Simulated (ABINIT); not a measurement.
Input of an ABINIT 10.8.3 (patched build) run:

run.abi

```
pp_dirpath "./"
pseudos "Ge.GGA_PBE-JTH.xml, Fe.GGA_PBE-JTH.xml"

acell 3*1.0
rprim
     7.8681280936     0.0000000000     0.0000000000
    -3.9340640468     6.8139988093     0.0000000000
     0.0000000000     0.0000000000     4.9633014156
ntypat 2
znucl 32 26
natom 3
typat 1 2 2
xred
     0.0000000000     0.0000000000     0.0000000000
     0.3333333333     0.6666666667     0.5000000000
     0.6666666667     0.3333333333     0.5000000000

ecut 26.0
pawecutdg 48.0
pawxcdev 0

kptopt 1
ngkpt 7 7 10
nshiftk 1
shiftk 0.0 0.0 0.0

ixc 11

nband 30
occopt 3
tsmear 0.05 eV

nsppol 2
spinat
     0.0000000000     0.0000000000     0.0000000000
     0.0000000000     0.0000000000     5.0000000000
     0.0000000000     0.0000000000     5.0000000000

nstep 100
tolvrs 1.0e-9

iomode 3
prtwf 0
prteig 0
prtebands 0
prtden 1
prtvha 1
prtvclmb 1
prtpot 1
```

Potentials or basis: JTH PAW PBE v2.0.

The run is started by

```sh
$ abinit run.abi > log 2>&1
```

Problem. Predict the band gap on the k mesh.

Solution. None (metal or under the smearing width).

Problem. Estimate the pressure.

Solution. 0.3 GPa.

Problem. What does it give for the site moments?

Solution. Ge +0.01; Fe +2.50 μB.

Stress tensor (GPa, compression positive):
```
0.38 0.00 0.00
0.00 0.38 0.00
0.00 0.00 0.14
```

The PBE single point behind this (3 atoms in its input) took 4.9 min (wall time) on one thread of Arm Neoverse V1. The host was shared with other jobs.
